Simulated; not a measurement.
# Ba2ZnWO6: one candidate structure, part 2 of 4

Where does Ba2ZnWO6 go from the start given, structure reported for this formula (Fm-3m, No. 225)?

DFT PBE, scalar-relativistic, plane waves, PAW.

## Step 3: Coarse relaxation

The input, input.yaml:

```yaml
crystal:
  lattice:
    - [0.0, 4.059, 4.059]
    - [4.059, 0.0, 4.059]
    - [4.059, 4.059, 0.0]
  atoms:
    - { symbol: Ba, position: [0.25, 0.25, 0.25] }
    - { symbol: Ba, position: [0.75, 0.75, 0.75] }
    - { symbol: Zn, position: [0.5, 0.5, 0.5] }
    - { symbol: W, position: [0.0, 0.0, 0.0] }
    - { symbol: O, position: [0.776, 0.224, 0.224] }
    - { symbol: O, position: [0.224, 0.776, 0.224] }
    - { symbol: O, position: [0.224, 0.776, 0.776] }
    - { symbol: O, position: [0.776, 0.224, 0.776] }
    - { symbol: O, position: [0.224, 0.224, 0.776] }
    - { symbol: O, position: [0.776, 0.776, 0.224] }
basis:
  ecutwfc: 420
kpoints:
  mp_grid: { grid: [4, 4, 4] }
hamiltonian:
  xc: pbe
scf:
  occupations: { method: gaussian, width: 0.1 }
  lower_state_search: "off"
output:
  forces: true
  stress: true
  eigenvalues: true
relax:
  adjacent_minimum: "off"
  f_tol: 0.04
  max_steps: 70
  cell: { stress_tol: 0.4 }
```

Started as:

```sh
$ dft run input.yaml --threads 1 --pin off --max-ram 2560MiB --backend cpu --events-out ev --progress --plain --runs-dir out
```

Output:

```text
Warning: RAYON_NUM_THREADS=1 ignored (pool sized by the plan → 1); use --threads N
Engine: dft, x86_64-unknown-linux-gnu
Pseudopotentials: kind: paw
Pseudopotential: Ba, paw, valence charge 10, recommended cutoff 420 eV (normal), Ba.paw
Pseudopotential: Zn, paw, valence charge 12, recommended cutoff 420 eV (normal), Zn.paw
Pseudopotential: W, paw, valence charge 14, recommended cutoff 420 eV (normal), W.paw
Pseudopotential: O, paw, valence charge 6, recommended cutoff 420 eV (normal), O.paw
Functional definition: PBE
  parameter kappa = 0.804
  parameter beta = 0.06672455060314922
  exchange = pbe_x(kappa = kappa, mu = beta*pi^2/3)
  correlation = pbe_c(beta = beta)
Crystal: 10 atoms, lattice volume = 133.748 Å³
Basis set: ecut = 420 eV, 2685 PW (Γ), exchange–correlation on 80×80×80 points (8 copies of the dense FFT grid, shifted against one another)
Bands: 51, of which v1, the nominal top of the filled ones, is band 41 counted from 1 (40 counted from 0)
Symmetry: 48 space group operations
Space group: Fm-3m (ITA 225), of the structure as read, at distance tolerance 5.1e-5 Å
k-points: 8 of 64
Non-local potential: Ba, projectors of the file, l = 0: 3, l = 1: 2, l = 2: 2, l = 3: 2
Non-local potential: Zn, projectors of the file, l = 0: 2, l = 1: 2, l = 2: 3, l = 3: 1
Non-local potential: W, projectors of the file, l = 0: 3, l = 1: 2, l = 2: 2, l = 3: 1
Non-local potential: O, projectors of the file, l = 0: 2, l = 1: 2, l = 2: 1
PAW form: soft (Blöchl's): semilocal exchange-correlation on the pseudo side does not see the compensation charge
PAW one-centre angular grid: Ba, 194 points (default); XC on 64 Gauss nodes
PAW one-centre angular grid: Zn, 590 points (default); XC on 64 Gauss nodes
PAW one-centre angular grid: W, 590 points (default); XC on 64 Gauss nodes
PAW one-centre angular grid: O, 110 points (default); XC on 64 Gauss nodes
Initial density: superposition of atomic densities (neutral atoms: chi_scale 0, normalization atom), corrected by the library's trained network
Initial wavefunctions: pseudopotential atomic-orbital guess
Functional: x = pbe(κ = 0.804, μ = 0.2195149727645171), c = pbe(β = 0.06672455060314922)
SCF iter   1: F=—  HF=-29015.395401 eV  |F-HF|=—  |Δ(HF+E_count)|=         —  Δρ=1.43e-3  dr2=3.38e-3  ethr=1.77e-3  ⟨swp⟩=9.5  Hψ=1947  notcnv=0
preconditioner: auto → Resta (q_TF=auto, 2.515 Å⁻¹)  ε∞=5.0  [insulator: Δε(μ)=3.833 eV  Ē_g=13.733 eV  σ=0.100 eV  W_gap=1.00  n_scr=26 (ndim 8)  ℏωp=27.6 eV  f_vac=0.000  D(μ)=0.00/eV (n_scr^D=0)  ε∞_Penn≈5.0]
SCF iter   2: F=—  HF=-29015.395080 eV  |F-HF|=—  |Δ(HF+E_count)|=   3.21e-4  Δρ=6.53e-4  dr2=7.66e-4  ethr=4.12e-6  ⟨swp⟩=2.2  Hψ=802  notcnv=0
SCF iter   3: F=—  HF=-29015.395306 eV  |F-HF|=—  |Δ(HF+E_count)|=   2.26e-4  Δρ=2.66e-4  dr2=5.58e-5  ethr=9.35e-7  ⟨swp⟩=2.0  Hψ=553  notcnv=0
SCF iter   4: F=—  HF=-29015.395361 eV  |F-HF|=—  |Δ(HF+E_count)|=   5.59e-5  Δρ=1.44e-4  dr2=1.42e-5  ethr=6.80e-8  ⟨swp⟩=2.0  Hψ=658  notcnv=0
SCF iter   5: F=—  HF=-29015.395364 eV  |F-HF|=—  |Δ(HF+E_count)|=   2.52e-6  Δρ=6.36e-5  dr2=4.94e-6  ethr=1.73e-8  ⟨swp⟩=2.0  Hψ=548  notcnv=0
SCF iter   6: F=—  HF=-29015.395365 eV  |F-HF|=—  |Δ(HF+E_count)|=   7.71e-7  Δρ=2.01e-5  dr2=9.89e-7  ethr=6.02e-9  ⟨swp⟩=2.8  Hψ=675  notcnv=0
SCF iter   7: F=—  HF=-29015.395365 eV  |F-HF|=—  |Δ(HF+E_count)|=   4.77e-8  Δρ=9.75e-6  dr2=1.09e-7  ethr=1.21e-9  ⟨swp⟩=2.0  Hψ=637  notcnv=0
SCF iter   8: F=-29015.395365 eV  HF=-29015.395365 eV  |F-HF|=3.35e-10  |Δ(HF+E_count)|=   6.71e-9  Δρ=1.17e-6  dr2=2.57e-9  ethr=1.22e-10  ⟨swp⟩=10.4  Hψ=1872  notcnv=0
SCF 1 converged in 8 iterations: F = -29015.395365 eV  dr2 = 2.57e-9
relax step   1: F+E_penalty+E_count = -29015.39536469 eV  Δ(F+E_penalty+E_count) = +0.000e0 eV  max|allowed force component| = 5.372e0 eV/Å  Δτ_max = 0.0000 Å  P = +19.798 GPa  Ω = 133.748 Å³  (8 SCF iters, dr2 threshold 1.00e-7 eV, accepted)
Crystal: 10 atoms, lattice volume = 139.321 Å³
Basis set: ecut = 420 eV, 2733 PW (Γ), exchange–correlation on 80×80×80 points (8 copies of the dense FFT grid, shifted against one another)
Initial density: handed on by an earlier stage of this run
Initial wavefunctions: those handed on with the density
iter 1 solved again at ethr=2.16e-4 eV; its pass at ethr=3.10e-3 eV (dr2=1.77e-1 eV) is discarded
SCF iter   1: F=—  HF=-29017.156439 eV  |F-HF|=—  |Δ(HF+E_count)|=         —  Δρ=1.34e-2  dr2=1.76e-1  ethr=2.16e-4  ⟨swp⟩=1.6  Hψ=2174  notcnv=0
preconditioner: auto → Resta (q_TF=auto, 2.498 Å⁻¹)  ε∞=5.2  [insulator: Δε(μ)=3.111 eV  Ē_g=13.247 eV  σ=0.100 eV  W_gap=1.00  n_scr=26 (ndim 8)  ℏωp=27.1 eV  f_vac=0.002  D(μ)=0.00/eV (n_scr^D=0)  ε∞_Penn≈5.2]
SCF iter   2: F=—  HF=-29017.118153 eV  |F-HF|=—  |Δ(HF+E_count)|=   3.83e-2  Δρ=5.20e-3  dr2=2.32e-2  ethr=2.15e-4  ⟨swp⟩=2.2  Hψ=703  notcnv=0
SCF iter   3: F=—  HF=-29017.114747 eV  |F-HF|=—  |Δ(HF+E_count)|=   3.41e-3  Δρ=1.26e-3  dr2=1.08e-3  ethr=2.83e-5  ⟨swp⟩=2.1  Hψ=659  notcnv=0
SCF iter   4: F=—  HF=-29017.114898 eV  |F-HF|=—  |Δ(HF+E_count)|=   1.50e-4  Δρ=1.95e-4  dr2=3.91e-5  ethr=1.32e-6  ⟨swp⟩=2.4  Hψ=730  notcnv=0
SCF iter   5: F=—  HF=-29017.114923 eV  |F-HF|=—  |Δ(HF+E_count)|=   2.51e-5  Δρ=4.26e-5  dr2=2.00e-6  ethr=4.76e-8  ⟨swp⟩=2.0  Hψ=682  notcnv=0
SCF iter   6: F=—  HF=-29017.114925 eV  |F-HF|=—  |Δ(HF+E_count)|=   1.79e-6  Δρ=4.12e-5  dr2=1.44e-6  ethr=1.22e-9  ⟨swp⟩=10.8  Hψ=2266  notcnv=0
SCF iter   7: F=-29017.114924 eV  HF=-29017.114924 eV  |F-HF|=4.25e-9  |Δ(HF+E_count)|=   7.34e-7  Δρ=5.15e-6  dr2=4.61e-8  ethr=1.22e-9  ⟨swp⟩=3.0  Hψ=1547  notcnv=0
SCF 2 converged in 7 iterations: F = -29017.114924 eV  dr2 = 4.61e-8
relax step   2: F+E_penalty+E_count = -29017.11492383 eV  Δ(F+E_penalty+E_count) = -1.720e0 eV  max|allowed force component| = 3.806e-1 eV/Å  Δτ_max = 0.0893 Å  P = -0.655 GPa  Ω = 139.321 Å³  energy of the carried Pulay correction = -1.869e-2 eV  (7 SCF iters, dr2 threshold 1.00e-6 eV, accepted)
Crystal: 10 atoms, lattice volume = 136.461 Å³
iter 1 solved again at ethr=1.24e-5 eV; its pass at ethr=3.10e-3 eV (dr2=1.02e-2 eV) is discarded
SCF iter   1: F=—  HF=-29017.144126 eV  |F-HF|=—  |Δ(HF+E_count)|=         —  Δρ=2.10e-3  dr2=9.85e-3  ethr=1.24e-5  ⟨swp⟩=1.8  Hψ=1895  notcnv=0
preconditioner: auto → Resta (q_TF=auto, 2.506 Å⁻¹)  ε∞=5.2  [insulator: Δε(μ)=3.124 eV  Ē_g=13.365 eV  σ=0.100 eV  W_gap=1.00  n_scr=26 (ndim 8)  ℏωp=27.3 eV  f_vac=0.000  D(μ)=0.00/eV (n_scr^D=0)  ε∞_Penn≈5.2]
SCF iter   2: F=—  HF=-29017.142753 eV  |F-HF|=—  |Δ(HF+E_count)|=   1.37e-3  Δρ=1.11e-3  dr2=2.78e-3  ethr=1.20e-5  ⟨swp⟩=2.0  Hψ=483  notcnv=0
SCF iter   3: F=—  HF=-29017.142425 eV  |F-HF|=—  |Δ(HF+E_count)|=   3.28e-4  Δρ=5.73e-4  dr2=3.41e-4  ethr=3.38e-6  ⟨swp⟩=2.0  Hψ=610  notcnv=0
SCF iter   4: F=—  HF=-29017.142183 eV  |F-HF|=—  |Δ(HF+E_count)|=   2.42e-4  Δρ=1.17e-4  dr2=1.60e-5  ethr=4.16e-7  ⟨swp⟩=2.0  Hψ=630  notcnv=0
SCF iter   5: F=—  HF=-29017.142184 eV  |F-HF|=—  |Δ(HF+E_count)|=   1.21e-6  Δρ=2.94e-5  dr2=1.28e-6  ethr=1.95e-8  ⟨swp⟩=2.1  Hψ=685  notcnv=0
SCF iter   6: F=-29017.142184 eV  HF=-29017.142184 eV  |F-HF|=2.70e-9  |Δ(HF+E_count)|=   8.23e-8  Δρ=7.82e-6  dr2=7.68e-8  ethr=1.22e-9  ⟨swp⟩=9.2  Hψ=1902  notcnv=0
SCF 3 converged in 6 iterations: F = -29017.142184 eV  dr2 = 7.68e-8
relax step   3: F+E_penalty+E_count = -29017.14218410 eV  Δ(F+E_penalty+E_count) = -2.726e-2 eV  max|allowed force component| = 1.276e-3 eV/Å  Δτ_max = 0.0181 Å  P = +1.073 GPa  Ω = 136.461 Å³  energy of the carried Pulay correction = -9.193e-3 eV  (6 SCF iters, dr2 threshold 1.00e-6 eV, accepted)
Crystal: 10 atoms, lattice volume = 137.505 Å³
iter 1 solved again at ethr=1.40e-6 eV; its pass at ethr=3.10e-3 eV (dr2=1.15e-3 eV) is discarded
SCF iter   1: F=—  HF=-29017.142529 eV  |F-HF|=—  |Δ(HF+E_count)|=         —  Δρ=8.16e-4  dr2=1.17e-3  ethr=1.40e-6  ⟨swp⟩=2.0  Hψ=1882  notcnv=0
preconditioner: auto → Resta (q_TF=auto, 2.503 Å⁻¹)  ε∞=5.2  [insulator: Δε(μ)=3.062 eV  Ē_g=13.311 eV  σ=0.100 eV  W_gap=1.00  n_scr=26 (ndim 8)  ℏωp=27.2 eV  f_vac=0.000  D(μ)=0.00/eV (n_scr^D=0)  ε∞_Penn≈5.2]
SCF iter   2: F=—  HF=-29017.142355 eV  |F-HF|=—  |Δ(HF+E_count)|=   1.73e-4  Δρ=3.69e-4  dr2=2.83e-4  ethr=1.40e-6  ⟨swp⟩=2.0  Hψ=496  notcnv=0
SCF iter   3: F=—  HF=-29017.142290 eV  |F-HF|=—  |Δ(HF+E_count)|=   6.58e-5  Δρ=1.65e-4  dr2=3.68e-5  ethr=3.45e-7  ⟨swp⟩=2.0  Hψ=574  notcnv=0
SCF iter   4: F=—  HF=-29017.142274 eV  |F-HF|=—  |Δ(HF+E_count)|=   1.57e-5  Δρ=4.72e-5  dr2=2.66e-6  ethr=4.48e-8  ⟨swp⟩=2.0  Hψ=681  notcnv=0
iter 5 did not close the SCF: its close was put off for the readings that it lacked (scf_convergence_deferred on its scf_iter line)
SCF iter   5: F=-29017.142274 eV  HF=-29017.142274 eV  |F-HF|=7.11e-8  |Δ(HF+E_count)|=   1.90e-7  Δρ=1.53e-5  dr2=3.31e-7  ethr=3.24e-9  ⟨swp⟩=2.1  Hψ=659  notcnv=0
SCF iter   6: F=-29017.142274 eV  HF=-29017.142274 eV  |F-HF|=8.40e-10  |Δ(HF+E_count)|=   2.84e-8  Δρ=2.56e-6  dr2=7.23e-9  ethr=4.04e-10  ⟨swp⟩=4.9  Hψ=1731  notcnv=0
SCF 4 converged in 6 iterations: F = -29017.142274 eV  dr2 = 7.23e-9
relax step   4: F+E_penalty+E_count = -29017.14227414 eV  Δ(F+E_penalty+E_count) = -9.004e-5 eV  max|allowed force component| = 2.246e-2 eV/Å  Δτ_max = 0.0034 Å  P = +0.100 GPa  Ω = 137.505 Å³  energy of the carried Pulay correction = -1.268e-2 eV  (6 SCF iters, dr2 threshold 1.00e-6 eV, accepted)
Initial wavefunctions: pseudopotential atomic-orbital guess (no wavefunctions were taken with the density)
iter 1 solved again at ethr=4.62e-7 eV; its pass at ethr=3.10e-3 eV (dr2=3.79e-4 eV) is discarded
SCF iter   1: F=—  HF=-29017.156229 eV  |F-HF|=—  |Δ(HF+E_count)|=         —  Δρ=3.30e-4  dr2=1.35e-5  ethr=4.62e-7  ⟨swp⟩=3.0  Hψ=3076  notcnv=0
preconditioner: auto → Resta (q_TF=auto, 2.503 Å⁻¹)  ε∞=5.2  [insulator: Δε(μ)=3.076 eV  Ē_g=13.317 eV  σ=0.100 eV  W_gap=1.00  n_scr=26 (ndim 8)  ℏωp=27.2 eV  f_vac=0.000  D(μ)=0.00/eV (n_scr^D=0)  ε∞_Penn≈5.2]
SCF iter   2: F=—  HF=-29017.156808 eV  |F-HF|=—  |Δ(HF+E_count)|=   5.79e-4  Δρ=1.65e-4  dr2=3.67e-6  ethr=1.65e-8  ⟨swp⟩=2.0  Hψ=736  notcnv=0
SCF iter   3: F=—  HF=-29017.157011 eV  |F-HF|=—  |Δ(HF+E_count)|=   2.03e-4  Δρ=4.15e-5  dr2=2.72e-7  ethr=4.47e-9  ⟨swp⟩=2.1  Hψ=611  notcnv=0
SCF iter   4: F=—  HF=-29017.157022 eV  |F-HF|=—  |Δ(HF+E_count)|=   1.09e-5  Δρ=1.11e-5  dr2=7.01e-8  ethr=3.32e-10  ⟨swp⟩=2.0  Hψ=707  notcnv=0
iter 5 did not close the SCF: its close was put off for the readings that it lacked (scf_convergence_deferred on its scf_iter line)
SCF iter   5: F=-29017.157022 eV  HF=-29017.157022 eV  |F-HF|=1.02e-9  |Δ(HF+E_count)|=   2.19e-7  Δρ=1.78e-6  dr2=2.16e-9  ethr=8.55e-11  ⟨swp⟩=2.0  Hψ=594  notcnv=0
SCF iter   6: F=-29017.157022 eV  HF=-29017.157022 eV  |F-HF|=7.20e-10  |Δ(HF+E_count)|=   2.44e-9  Δρ=4.31e-7  dr2=1.01e-10  ethr=2.64e-12  ⟨swp⟩=4.9  Hψ=1819  notcnv=0
SCF 5 converged in 6 iterations: F = -29017.157022 eV  dr2 = 1.01e-10
relax step   5: F+E_penalty+E_count = -29017.15702186 eV  Δ(F+E_penalty+E_count) = -1.475e-2 eV  max|allowed force component| = 2.283e-2 eV/Å  Δτ_max = 0.0000 Å  P = +0.289 GPa  Ω = 137.505 Å³  stress off target by 2.89e-1 GPa  SCF on the basis re-selected at this cell (its energy is not comparable with the rows above)  (6 SCF iters)
basis re-selected at this cell: Δ(F+E_penalty+E_count) = -1.475e-2 eV, ΔP = +0.190 GPa vs the last step (what re-selecting the basis moved, of the pressure what is left beyond the Pulay correction that the steps carried, after the strain that the cell walked since its last selection, with what the two solves' SCF thresholds leave and, on support functions, any second-order correction that the steps lacked; it is no measure of the basis error at this ecutwfc). This SCF's stress stands 2.89e-1 GPa from its target on what of the cell is left free (relax.cell.stress_tol is 4.00e-1 GPa) and its largest allowed force component is 2.28e-2 eV/Å (relax.f_tol is 4.00e-2 eV/Å): within both
SCF converged after 6 iterations
Free energy (F): -29017.157022 eV
Harris-Foulkes:  -29017.157022 eV  (|F-HF|=7.20e-10)
Internal energy: -29017.157022 eV  (E = F + TS)
E sigma→0 (E₀):  -29017.157022 eV
Fermi energy:    11.182655 eV
--- Per-component energies (eV) ---
  E_band       = -124.308584
  E_kinetic    = 1969.026389
  E_local      = -5316.620244  (includes V_loc(G=0)·N_el)
  E_nonlocal   = 1020.259643
  E_hartree    = 2074.771933
  E_xc         = -1185.041818
  E_vxc        = -1129.707438  (∫ρ·V_xc dr)
  E_paw        = -21795.270832  (= ΣΔE_a)
  E_vpaw       = -816.825456  (= ΣTr[D̂ρ^β])
  E_aug_tail   = 0.013987  (compensation charges beyond the density's cutoff)
  E_ewald      = -5784.296081
  E_smearing   = -0.000000  (= −TS)
  E_closure    = 0.000000  (closes the sum)
  Σ components = -29017.157022   (vs F -29017.157022, Δ=0.00e0)
--- Forces (eV/Å), atoms counted from 1 ---
  atom   1  Ba     0.00000000     0.00000000    -0.00000000
  atom   2  Ba    -0.00000000    -0.00000000    -0.00000000
  atom   3  Zn    -0.00000000    -0.00000000    -0.00000000
  atom   4  W      0.00000000     0.00000000    -0.00000000
  atom   5  O      0.02282786    -0.00000000     0.00000000
  atom   6  O     -0.00000000     0.02282786     0.00000000
  atom   7  O     -0.02282786     0.00000000    -0.00000000
  atom   8  O      0.00000000    -0.02282786    -0.00000000
  atom   9  O      0.00000000     0.00000000     0.02282786
  atom  10  O     -0.00000000     0.00000000    -0.02282786
  max |Σ_I F_I| component: 3.59e-17 eV/Å
--- Stress (GPa, compression-positive) ---
        0.289230       0.000000      -0.000000
       -0.000000       0.289230      -0.000000
       -0.000000      -0.000000       0.289230
  P = ⅓ Tr σ = 0.2892 GPa (2.892 kbar)
--- Band table (eV; the first three rows and the last of 8) ---
  k-point 0: bands = ["-64.6301", "-28.8624", "-28.8624", "-28.8624", "-15.2571", "-15.0670", "-7.5012", "-6.7834", "-6.7834", "-6.2894", "-6.2894", "-6.2894", "-1.0032", "-1.0032", "-1.0032", "-0.4161", "-0.4161", "-0.4161", "4.0226", "4.3818", "4.3818", "5.3413", "5.3413", "5.3413", "6.6915", "6.6915", "6.6915", "7.1047", "7.1047", "7.1047", "7.2308", "7.2308", "8.5712", "8.5712", "8.5712", "9.2822", "9.2822", "9.2822", "9.6448", "9.6448", "9.6448", "13.0405", "13.0405", "13.0405", "14.7186", "14.7186", "14.8137", "16.0436", "16.0436", "16.0436", "17.9823"]
  k-point 1: bands = ["-64.6301", "-28.8625", "-28.8624", "-28.8624", "-15.2223", "-15.0892", "-7.4978", "-6.8391", "-6.8391", "-6.4964", "-6.2535", "-6.2535", "-0.8475", "-0.8475", "-0.6211", "-0.4241", "-0.4241", "-0.2381", "4.4635", "4.5676", "4.5676", "5.2638", "5.3429", "5.3429", "6.0747", "6.0747", "6.1805", "6.4723", "6.4723", "6.6712", "8.0427", "8.0427", "8.4041", "8.4041", "8.5335", "8.6919", "9.2778", "9.2778", "9.4981", "9.5070", "9.5070", "13.0676", "13.1423", "13.1423", "15.4500", "15.4500", "15.6065", "16.5178", "16.5178", "16.5900", "18.0193"]
  k-point 2: bands = ["-64.6301", "-28.8627", "-28.8624", "-28.8624", "-15.1514", "-15.1473", "-7.4778", "-6.8880", "-6.8880", "-6.7076", "-6.2243", "-6.2243", "-0.6074", "-0.6074", "-0.5120", "-0.5120", "-0.1388", "-0.1173", "5.0413", "5.0413", "5.1419", "5.1887", "5.2450", "5.2450", "5.3489", "5.3489", "5.6462", "6.0708", "6.2409", "6.2409", "7.8182", "8.1941", "8.1941", "8.4233", "8.4233", "8.8870", "9.0911", "9.0911", "9.2766", "9.6179", "9.6179", "13.0869", "13.1867", "13.1867", "16.2681", "16.7807", "16.7807", "16.7954", "16.7954", "17.3377", "17.4810"]
  k-point 7: bands = ["-64.6301", "-28.8626", "-28.8626", "-28.8625", "-15.1444", "-15.1444", "-7.5160", "-7.1675", "-6.8287", "-6.3541", "-6.3369", "-6.3369", "-0.3914", "-0.3914", "-0.3441", "-0.3165", "-0.2341", "-0.1925", "4.0910", "4.4283", "5.1036", "5.1864", "5.1864", "5.2891", "5.3372", "5.8099", "5.8099", "6.1407", "7.2776", "7.2776", "7.4825", "7.9372", "8.2264", "8.2264", "8.3882", "8.3882", "8.4876", "8.8750", "9.0087", "9.2992", "9.2992", "13.1483", "13.1483", "13.6786", "14.8141", "17.0369", "17.0369", "17.3428", "17.9210", "17.9210", "18.0075"]
--- Relaxed structure (4 steps of the walk, 4 accepted, 1 SCFs on fresh bases) ---
  F+E_penalty+E_count = -29017.15702186 eV   max|allowed force component| = 2.283e-2 eV/Å   (the final SCF, on the basis selected at the relaxed cell)
  cell:  # Å, volume = 137.5051 Å³
    - [-5.4775249353627595e-34, 4.096656510090054, 4.096656510090055]
    - [4.096656510090054, -7.388289447698604e-34, 4.096656510090055]
    - [4.096656510090054, 4.096656510090054, 1.1591971374837466e-33]
  atoms:
    - { symbol: Ba, position: [0.25000000000000006, 0.25000000000000006, 0.25000000000000006] }
    - { symbol: Ba, position: [0.75, 0.75, 0.75] }
    - { symbol: Zn, position: [0.5000000000000001, 0.5000000000000001, 0.5000000000000001] }
    - { symbol: W, position: [1.2981578118451715e-18, -1.0150205113192681e-19, -4.327192706150581e-19] }
    - { symbol: O, position: [0.7631892296926679, 0.23681077030733233, 0.23681077030733233] }
    - { symbol: O, position: [0.23681077030733233, 0.7631892296926679, 0.23681077030733233] }
    - { symbol: O, position: [0.23681077030733233, 0.7631892296926679, 0.763189229692668] }
    - { symbol: O, position: [0.7631892296926679, 0.23681077030733233, 0.763189229692668] }
    - { symbol: O, position: [0.23681077030733233, 0.23681077030733233, 0.7631892296926679] }
    - { symbol: O, position: [0.7631892296926678, 0.7631892296926678, 0.23681077030733244] }
```

Wall time 11 s (1 thread of Intel Xeon 6975P-C (Granite Rapids), shared host); peak memory 0.51 GiB.

Relaxation path:

```csv
step,E - E(step 1) (eV/cell),largest force component (eV/Å),pressure (GPa),volume (Å³)
1,0.0000,5.3719,19.80,133.75
2,-1.7196,0.3806,-0.66,139.32
3,-1.7468,0.0013,1.07,136.46
4,-1.7469,0.0225,0.10,137.51
5,-1.7617,0.0228,0.29,137.51
```

Step 1 is the start. Step 5 repeats the geometry before it on a plane-wave basis chosen anew for that cell, so its energy need not be comparable with the rows above.

Lengths and angles in the start's conventional setting:

|  | before | after | change |
| --- | --- | --- | --- |
| a (Å) | 8.118 | 8.193 | +0.9 % |
| b (Å) | 8.118 | 8.193 | +0.9 % |
| c (Å) | 8.118 | 8.193 | +0.9 % |
| volume (Å³/atom) | 13.37 | 13.75 | +2.8 % |
| shortest distance (Å) | 1.818 | 1.940 | +6.7 % |
| space group (0.01 Å) | Fm-3m | Fm-3m | same |

Forces and stress were held to the start's 48 operations: a distortion of lower symmetry was not tested.

[end of part 2 of 4]
